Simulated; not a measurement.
**TaRu: a line through an energy map**

One line of a two-coordinate grid on TaRu (Pm-3m, No. 221; 2 atoms in the cell): c/a of the conventional cell is varied, at volume per atom = 15.02 Å³.

Computed with an electronic-structure code (DFT PBE, scalar-relativistic, plane waves, PAW, unless a step's input says otherwise).

1 further run of the same task is left out (it didn't finish).

## (1) The starting structure

Symmetry: Pm-3m, No. 221, cubic system. The conventional cell has a = 3.174 Å, b = 3.174 Å, c = 3.174 Å, α = 90.00°, β = 90.00°, γ = 90.00°. Around Ta (site symmetry m-3m) lie 8 Ru at 2.75 Å. Ru (site symmetry m-3m) has 8 Ta at 2.75 Å as nearest neighbours.

Coordinates:

```cif
data_structure
_symmetry_space_group_name_H-M 'P 1'
_symmetry_Int_Tables_number 1
_cell_length_a 3.1737
_cell_length_b 3.1737
_cell_length_c 3.1737
_cell_angle_alpha 90.000
_cell_angle_beta 90.000
_cell_angle_gamma 90.000
_cell_volume 31.97
loop_
_atom_site_label
_atom_site_type_symbol
_atom_site_fract_x
_atom_site_fract_y
_atom_site_fract_z
_atom_site_occupancy
Ta1 Ta 0.50000 0.50000 0.50000 1
Ru1 Ru 0.00000 0.00000 0.00000 1
```

It is the result of an earlier relaxation at this level (volume 15.98 Å³/atom; gap on the mesh: none (metal)).

## (2) Plan of the line

The energy is mapped over volume and the cell's shape.

- volume per atom: 5 values from 14.06 to 17.90 Å³
- c/a of the conventional cell: 7 values from 0.659 to 1.518

Nothing else is relaxed (symmetry fixes all fractional coordinates). Energies count from the relaxed crystal. Points are written as (first, second).

## (3) The run at (15.02 Å³, 0.659)

input.yaml reads:

```yaml
crystal:
  lattice:
    - [3.5727175857, 0.0, 0.0]
    - [0.0, 3.5727175857, 0.0]
    - [0.0, 0.0, 2.3540636172]
  atoms:
    - { symbol: Ta, position: [0.5, 0.5, 0.5] }
    - { symbol: Ru, position: [0.0, 0.0, 0.0] }
basis:
  ecutwfc: 420
kpoints:
  mp_grid: { grid: [16, 16, 16] }
hamiltonian:
  xc: pbe
scf:
  occupations: { method: gaussian, width: 0.15 }
output:
  forces: true
  stress: true
  eigenvalues: true
```

Command:

```bash
$ dft run input.yaml --threads 1 --pin off --max-ram 2048MiB --backend cpu --events-out ev --progress --plain --runs-dir out
```

What it wrote, cut to the lines that bear on the results:

```text
Warning: RAYON_NUM_THREADS=1 ignored (pool sized by the plan → 1); use --threads N
[...]
Pseudopotentials: kind: paw
Pseudopotential: Ta, paw, valence charge 13, recommended cutoff 420 eV (normal), Ta.paw
Pseudopotential: Ru, paw, valence charge 16, recommended cutoff 420 eV (normal), Ru.paw
Functional definition: PBE
[...]
Crystal: 2 atoms, lattice volume = 30.048 Å³
Basis set: ecut = 420 eV, 579 PW (Γ), exchange–correlation on 48×48×32 points (8 copies of the dense FFT grid, shifted against one another)
Bands: 19, of which v1, the nominal top of the filled ones, is band 15 counted from 1 (14 counted from 0)
Symmetry: 16 space group operations
Space group: P4/mmm (ITA 123), of the structure as read, at distance tolerance 3.1e-5 Å
k-points: 405 of 4096
[...]
SCF iter   1: F=—  HF=-15809.459365 eV  |F-HF|=—  |Δ(HF+E_count)|=         —  Δρ=1.72e-2  dr2=6.75e-2  ethr=1.77e-3  ⟨swp⟩=5.1  Hψ=34863  notcnv=0
[...]
SCF iter   6: F=-15809.446624 eV  HF=-15809.446624 eV  |F-HF|=7.10e-9  |Δ(HF+E_count)|=   2.68e-8  Δρ=1.27e-5  dr2=2.12e-8  ethr=3.45e-10  ⟨swp⟩=6.3  Hψ=35686  notcnv=0
[...]
SCF converged after 6 iterations
Free energy (F): -15809.446624 eV
[...]
E sigma→0 (E₀):  -15809.437646 eV
Entropy (-TS):   -0.017956 eV (-8.978 meV/atom)
Fermi energy:    22.425720 eV
[...]
--- Forces (eV/Å), atoms counted from 1 ---
  atom   1  Ta    -0.00000000    -0.00000000     0.00000000
  atom   2  Ru     0.00000000     0.00000000     0.00000000
[...]
--- Stress (GPa, compression-positive) ---
       12.718837       0.000000       0.000000
        0.000000      12.718837       0.000000
        0.000000       0.000000      98.192031
  P = ⅓ Tr σ = 41.2099 GPa (412.099 kbar)
--- Band table (eV; the first three rows and the last of 405) ---
  k-point 0: bands = ["-50.5138", "-45.5386", "-20.4294", "-20.4294", "-19.7993", "-12.1347", "-12.1347", "-10.1052", "13.9786", "16.2928", "16.4075", "18.1498", "19.4382", "23.1033", "23.1033", "25.3039", "27.4670", "27.9003", "27.9003"]
[...]
```

It took 8 s on 1 thread of Arm Neoverse V2, shared host; peak memory 0.45 GiB.

On the map this point reads 1029 meV/atom.

## (4) The run at (15.02 Å³, 0.757)

Changes to input.yaml since step 3:

```diff
@@ -2,5 +2,5 @@
   lattice:
-    - [3.5727175857, 0.0, 0.0]
-    - [0.0, 3.5727175857, 0.0]
-    - [0.0, 0.0, 2.3540636172]
+    - [3.410894775, 0.0, 0.0]
+    - [0.0, 3.410894775, 0.0]
+    - [0.0, 0.0, 2.5827295236]
   atoms:
@@ -20 +20,5 @@
   eigenvalues: true
+  write_density: true
+  write_potential: true
+  elf: true
+  volumetric_format: npy
```

Command:

```bash
$ dft run input.yaml --threads 1 --pin off --max-ram 2048MiB --backend cpu --events-out ev --progress --plain --runs-dir out
```

What it wrote, cut to the lines that bear on the results:

```text
Warning: RAYON_NUM_THREADS=1 ignored (pool sized by the plan → 1); use --threads N
[...]
Pseudopotentials: kind: paw
Pseudopotential: Ta, paw, valence charge 13, recommended cutoff 420 eV (normal), Ta.paw
Pseudopotential: Ru, paw, valence charge 16, recommended cutoff 420 eV (normal), Ru.paw
Functional definition: PBE
[...]
Crystal: 2 atoms, lattice volume = 30.048 Å³
Basis set: ecut = 420 eV, 581 PW (Γ), exchange–correlation on 48×48×36 points (8 copies of the dense FFT grid, shifted against one another)
Bands: 19, of which v1, the nominal top of the filled ones, is band 15 counted from 1 (14 counted from 0)
Symmetry: 16 space group operations
Space group: P4/mmm (ITA 123), of the structure as read, at distance tolerance 3.1e-5 Å
k-points: 405 of 4096
[...]
SCF iter   1: F=—  HF=-15810.609528 eV  |F-HF|=—  |Δ(HF+E_count)|=         —  Δρ=5.82e-3  dr2=5.07e-3  ethr=1.77e-3  ⟨swp⟩=5.0  Hψ=32636  notcnv=0
[...]
SCF converged after 6 iterations
Free energy (F): -15810.609744 eV
[...]
E sigma→0 (E₀):  -15810.594793 eV
Entropy (-TS):   -0.029903 eV (-14.951 meV/atom)
Fermi energy:    22.273269 eV
[...]
--- Forces (eV/Å), atoms counted from 1 ---
  atom   1  Ta    -0.00000000    -0.00000000    -0.00000000
  atom   2  Ru     0.00000000     0.00000000     0.00000000
[...]
--- Stress (GPa, compression-positive) ---
        5.977233       0.000000      -0.000000
        0.000000       5.977233      -0.000000
       -0.000000      -0.000000      63.979672
  P = ⅓ Tr σ = 25.3114 GPa (253.114 kbar)
--- Band table (eV; the first three rows and the last of 405) ---
  k-point 0: bands = ["-50.2032", "-45.4978", "-20.2925", "-20.2925", "-19.7373", "-12.0331", "-12.0331", "-11.0709", "13.8638", "16.3210", "16.8464", "18.8039", "21.1316", "22.1239", "22.1239", "25.4061", "27.6764", "28.0433", "28.0433"]
[...]
```

Run time: 12 s. Hardware: 1 thread of Arm Neoverse V2, shared host; peak memory 0.44 GiB.

Density in a lattice plane of the grid's cell (edges 3.41 and 2.58 Å, at 0.000 of the third edge), which holds Ru.

Ten even steps from '0' (0.19 e/Å³) to '9' (10.14 e/Å³):
```
998642100000000000124689
887531000000000000013578
665321000000000000012356
332210000000000000001223
111000000000000000000011
000000000000000000000000
000000000000000000000000
000000000000000000000000
000000000000000000000000
000000000000000000000000
111000000000000000000011
332210000000000000001223
665321000000000000012356
887531000000000000013578
998642100000000000124689
998742100000000000124789
```
Columns run along the first of these edges and rows up along the second, over one cell in 24 and 16 even steps from the bottom left corner. Atoms in the plane (fractional): Ru at (0.00, 0.00).

ELF in the same plane.

Ten even steps from '0' (0.15) to '9' (0.65):
```
357997410123432101479975
789996311233433211369998
999975211234443211257999
888653222334443322235688
554322223444344432222345
222222334443334443322222
222223445443334454432222
222234455443334455443222
222223445443334454432222
222222334443334443322222
554322223444344432222345
888653222334443322235688
999975211234443211257999
789996311233433211369998
357997410123432101479975
026997410123432101479962
```
Columns run along the first of these edges and rows up along the second, over one cell in 24 and 16 even steps from the bottom left corner. Atoms in the plane (fractional): Ru at (0.00, 0.00).

Both are smooth fields of the valence electrons: close to the nuclei they are not physical.

On the map this point reads 447 meV/atom.

## (5) The run at (15.02 Å³, 0.870)

input.yaml reads:

```yaml
crystal:
  lattice:
    - [3.2563581442, 0.0, 0.0]
    - [0.0, 3.2563581442, 0.0]
    - [0.0, 0.0, 2.8336828571]
  atoms:
    - { symbol: Ta, position: [0.5, 0.5, 0.5] }
    - { symbol: Ru, position: [0.0, 0.0, 0.0] }
basis:
  ecutwfc: 420
kpoints:
  mp_grid: { grid: [16, 16, 16] }
hamiltonian:
  xc: pbe
scf:
  occupations: { method: gaussian, width: 0.15 }
output:
  forces: true
  stress: true
  eigenvalues: true
```

Command:

```bash
$ dft run input.yaml --threads 1 --pin off --max-ram 2048MiB --backend cpu --events-out ev --progress --plain --runs-dir out
```

What it wrote, cut to the lines that bear on the results:

```text
[...]
SCF converged after 6 iterations
Free energy (F): -15811.316852 eV
[...]
E sigma→0 (E₀):  -15811.304401 eV
Entropy (-TS):   -0.024903 eV (-12.452 meV/atom)
Fermi energy:    22.622762 eV
[...]
--- Forces (eV/Å), atoms counted from 1 ---
  atom   1  Ta     0.00000000     0.00000000     0.00000000
  atom   2  Ru    -0.00000000     0.00000000     0.00000000
[...]
--- Stress (GPa, compression-positive) ---
       12.145662       0.000000       0.000000
        0.000000      12.145662       0.000000
        0.000000       0.000000      32.010963
  P = ⅓ Tr σ = 18.7674 GPa (187.674 kbar)
--- Band table (eV; the first three rows and the last of 405) ---
  k-point 0: bands = ["-50.2392", "-45.5109", "-20.3092", "-20.3092", "-20.0287", "-11.9631", "-11.9631", "-11.6074", "13.8210", "16.4028", "16.7692", "19.5418", "21.1151", "21.1151", "22.7565", "24.9431", "27.4989", "27.4989", "27.5592"]
[...]
```

Wall time 8.4 s (1 thread of Arm Neoverse V2, shared host); peak memory 0.46 GiB.

That is 94 meV/atom from the zero.

## (6) Changing settings: dr2_threshold 1.0e-06, mixing.algorithm msr1, mixing.beta 0.9

Changes to input.yaml since step 5:

```diff
@@ -16,5 +16,7 @@
   occupations: { method: gaussian, width: 0.15 }
+  convergence: { dr2_threshold: 1.0e-06 }
+  mixing: { algorithm: msr1, beta: 0.9 }
 output:
   forces: true
+  eigenvalues: true
   stress: true
-  eigenvalues: true
```

Command:

```bash
$ dft run input.yaml --threads 1 --pin off --max-ram 2048MiB --backend cpu --events-out ev --progress --plain --runs-dir out
```

What it wrote, cut to the lines that bear on the results:

```text
Warning: scf.convergence.dr2_threshold = 1e-6 eV is looser than this run's default, which is 1e-7 eV or tighter. The error in the forces grows as the threshold's square root, so leave the key out unless less accurate forces are enough
Warning: output.stress: scf.convergence.dr2_threshold = 1e-6 eV is looser than the 2e-10 eV advised for a printed stress (1e-10 eV for each atom of the cell: 2). What an SCF threshold leaves in a stress goes as its square root, and in the free energy as the threshold itself, and one [...]
Warning: RAYON_NUM_THREADS=1 ignored (pool sized by the plan → 1); use --threads N
[...]
Pseudopotentials: kind: paw
Pseudopotential: Ta, paw, valence charge 13, recommended cutoff 420 eV (normal), Ta.paw
Pseudopotential: Ru, paw, valence charge 16, recommended cutoff 420 eV (normal), Ru.paw
Functional definition: PBE
[...]
Crystal: 2 atoms, lattice volume = 30.048 Å³
Basis set: ecut = 420 eV, 577 PW (Γ), exchange–correlation on 48×48×40 points (8 copies of the dense FFT grid, shifted against one another)
Bands: 19, of which v1, the nominal top of the filled ones, is band 15 counted from 1 (14 counted from 0)
Symmetry: 16 space group operations
Space group: P4/mmm (ITA 123), of the structure as read, at distance tolerance 3.1e-5 Å
k-points: 405 of 4096
[...]
SCF iter   1: F=—  HF=-15811.317609 eV  |F-HF|=—  |Δ(HF+E_count)|=         —  Δρ=7.45e-3  dr2=6.30e-3  ethr=1.77e-3  ⟨swp⟩=5.0  Hψ=32445  notcnv=0
[...]
SCF iter   6: F=-15811.316852 eV  HF=-15811.316852 eV  |F-HF|=2.79e-8  |Δ(HF+E_count)|=   2.57e-7  Δρ=1.41e-5  dr2=5.20e-8  ethr=2.13e-9  ⟨swp⟩=3.3  Hψ=31119  notcnv=0
[...]
SCF converged after 6 iterations
Free energy (F): -15811.316852 eV
[...]
E sigma→0 (E₀):  -15811.304401 eV
Entropy (-TS):   -0.024903 eV (-12.452 meV/atom)
Fermi energy:    22.622728 eV
[...]
--- Forces (eV/Å), atoms counted from 1 ---
  atom   1  Ta     0.00000000     0.00000000     0.00000000
  atom   2  Ru    -0.00000000     0.00000000     0.00000000
[...]
--- Stress (GPa, compression-positive) ---
       12.145453       0.000000       0.000000
        0.000000      12.145453       0.000000
        0.000000       0.000000      32.010718
  P = ⅓ Tr σ = 18.7672 GPa (187.672 kbar)
--- Band table (eV; the first three rows and the last of 405) ---
  k-point 0: bands = ["-50.2394", "-45.5109", "-20.3093", "-20.3093", "-20.0288", "-11.9632", "-11.9632", "-11.6074", "13.8210", "16.4028", "16.7692", "19.5418", "21.1150", "21.1150", "22.7565", "24.9431", "27.4989", "27.4989", "27.5592"]
[...]
```

Run time: 9.2 s. Hardware: 1 thread of Arm Neoverse V2, shared host; peak memory 0.45 GiB.

```csv
run,ending,energy change,pressure (GPa),gap (eV),force (eV/Å),cycles,time
step 5,converged,0,18.8,0.00,0.00,6,8.4 s
variant,converged,0.0 meV/atom,18.8,0.00,0.00,6,9.2 s
```

Energy and cycle count are those of the reference, so the change (convergence setting and mixing) left the result and the number of cycles as they were.

## (7) The run at (15.02 Å³, 1.000)

Changes to input.yaml since step 5:

```diff
@@ -2,5 +2,5 @@
   lattice:
-    - [3.2563581442, 0.0, 0.0]
-    - [0.0, 3.2563581442, 0.0]
-    - [0.0, 0.0, 2.8336828571]
+    - [3.1088888136, 0.0, 0.0]
+    - [0.0, 3.1088888136, 0.0]
+    - [0.0, 0.0, 3.1088888136]
   atoms:
```

Command:

```bash
$ dft run input.yaml --threads 1 --pin off --max-ram 2048MiB --backend cpu --events-out ev --progress --plain --runs-dir out
```

What it wrote, cut to the lines that bear on the results:

```text
Warning: RAYON_NUM_THREADS=1 ignored (pool sized by the plan → 1); use --threads N
[...]
Pseudopotentials: kind: paw
Pseudopotential: Ta, paw, valence charge 13, recommended cutoff 420 eV (normal), Ta.paw
Pseudopotential: Ru, paw, valence charge 16, recommended cutoff 420 eV (normal), Ru.paw
Functional definition: PBE
[...]
Crystal: 2 atoms, lattice volume = 30.048 Å³
Basis set: ecut = 420 eV, 587 PW (Γ), exchange–correlation on 48×48×48 points (8 copies of the dense FFT grid, shifted against one another)
Bands: 19, of which v1, the nominal top of the filled ones, is band 15 counted from 1 (14 counted from 0)
Symmetry: 48 space group operations
Space group: Pm-3m (ITA 221), of the structure as read, at distance tolerance 3.1e-5 Å
k-points: 165 of 4096
[...]
SCF iter   1: F=—  HF=-15811.402861 eV  |F-HF|=—  |Δ(HF+E_count)|=         —  Δρ=4.32e-3  dr2=4.30e-3  ethr=1.77e-3  ⟨swp⟩=5.0  Hψ=13099  notcnv=0
[...]
SCF iter   6: F=-15811.403007 eV  HF=-15811.403007 eV  |F-HF|=3.89e-10  |Δ(HF+E_count)|=   1.34e-8  Δρ=2.92e-6  dr2=7.04e-10  ethr=2.89e-10  ⟨swp⟩=2.4  Hψ=11343  notcnv=0
[...]
SCF converged after 6 iterations
Free energy (F): -15811.403007 eV
[...]
E sigma→0 (E₀):  -15811.386554 eV
Entropy (-TS):   -0.032906 eV (-16.453 meV/atom)
Fermi energy:    23.018596 eV
[...]
--- Forces (eV/Å), atoms counted from 1 ---
  atom   1  Ta     0.00000000     0.00000000     0.00000000
  atom   2  Ru    -0.00000000     0.00000000    -0.00000000
[...]
--- Stress (GPa, compression-positive) ---
       17.749581      -0.000000       0.000000
        0.000000      17.749581      -0.000000
        0.000000      -0.000000      17.749581
  P = ⅓ Tr σ = 17.7496 GPa (177.496 kbar)
--- Band table (eV; the first three rows and the last of 165) ---
  k-point 0: bands = ["-50.3004", "-45.4987", "-20.2939", "-20.2939", "-20.2939", "-11.8639", "-11.8639", "-11.8639", "13.8170", "16.5579", "16.5579", "20.4133", "20.4133", "20.4133", "24.0578", "24.0578", "27.4083", "27.4083", "27.4083"]
[...]
```

Run time: 3.8 s. Hardware: 1 thread of Arm Neoverse V2, shared host; peak memory 0.36 GiB.

That is 50 meV/atom from the zero.

## (8) The run at (15.02 Å³, 1.149)

Changes to input.yaml since step 7:

```diff
@@ -2,5 +2,5 @@
   lattice:
-    - [3.1088888136, 0.0, 0.0]
-    - [0.0, 3.1088888136, 0.0]
-    - [0.0, 0.0, 3.1088888136]
+    - [2.9680643855, 0.0, 0.0]
+    - [0.0, 2.9680643855, 0.0]
+    - [0.0, 0.0, 3.4108995918]
   atoms:
```

Command:

```bash
$ dft run input.yaml --threads 1 --pin off --max-ram 2048MiB --backend cpu --events-out ev --progress --plain --runs-dir out
```

What it wrote, cut to the lines that bear on the results:

```text
Warning: RAYON_NUM_THREADS=1 ignored (pool sized by the plan → 1); use --threads N
[...]
Pseudopotentials: kind: paw
Pseudopotential: Ta, paw, valence charge 13, recommended cutoff 420 eV (normal), Ta.paw
Pseudopotential: Ru, paw, valence charge 16, recommended cutoff 420 eV (normal), Ru.paw
Functional definition: PBE
[...]
Crystal: 2 atoms, lattice volume = 30.048 Å³
Basis set: ecut = 420 eV, 575 PW (Γ), exchange–correlation on 40×40×48 points (8 copies of the dense FFT grid, shifted against one another)
Bands: 19, of which v1, the nominal top of the filled ones, is band 15 counted from 1 (14 counted from 0)
Symmetry: 16 space group operations
Space group: P4/mmm (ITA 123), of the structure as read, at distance tolerance 3.1e-5 Å
k-points: 405 of 4096
[...]
SCF iter   1: F=—  HF=-15811.456630 eV  |F-HF|=—  |Δ(HF+E_count)|=         —  Δρ=5.74e-3  dr2=1.31e-2  ethr=1.77e-3  ⟨swp⟩=5.0  Hψ=32094  notcnv=0
[...]
SCF iter   6: F=-15811.455443 eV  HF=-15811.455443 eV  |F-HF|=1.73e-9  |Δ(HF+E_count)|=   1.12e-7  Δρ=6.19e-6  dr2=3.95e-9  ethr=3.45e-10  ⟨swp⟩=5.5  Hψ=32568  notcnv=0
[...]
SCF converged after 6 iterations
Free energy (F): -15811.455443 eV
[...]
E sigma→0 (E₀):  -15811.444288 eV
Entropy (-TS):   -0.022310 eV (-11.155 meV/atom)
Fermi energy:    22.599405 eV
[...]
--- Forces (eV/Å), atoms counted from 1 ---
  atom   1  Ta     0.00000000    -0.00000000     0.00000000
  atom   2  Ru     0.00000000     0.00000000     0.00000000
[...]
--- Stress (GPa, compression-positive) ---
       19.756900       0.000000       0.000000
        0.000000      19.756900       0.000000
        0.000000       0.000000      14.955382
  P = ⅓ Tr σ = 18.1564 GPa (181.564 kbar)
--- Band table (eV; the first three rows and the last of 405) ---
  k-point 0: bands = ["-50.2676", "-45.5567", "-20.3219", "-20.2036", "-20.2036", "-12.0253", "-11.8248", "-11.8248", "13.8112", "16.4261", "16.7588", "20.1849", "20.1849", "21.3699", "22.8884", "24.7022", "27.3737", "27.5089", "27.5089"]
[...]
```

Wall time 7.9 s (1 thread of Arm Neoverse V2, shared host); peak memory 0.45 GiB.

On the map this point reads 24 meV/atom.

[end of part 1 of 2]
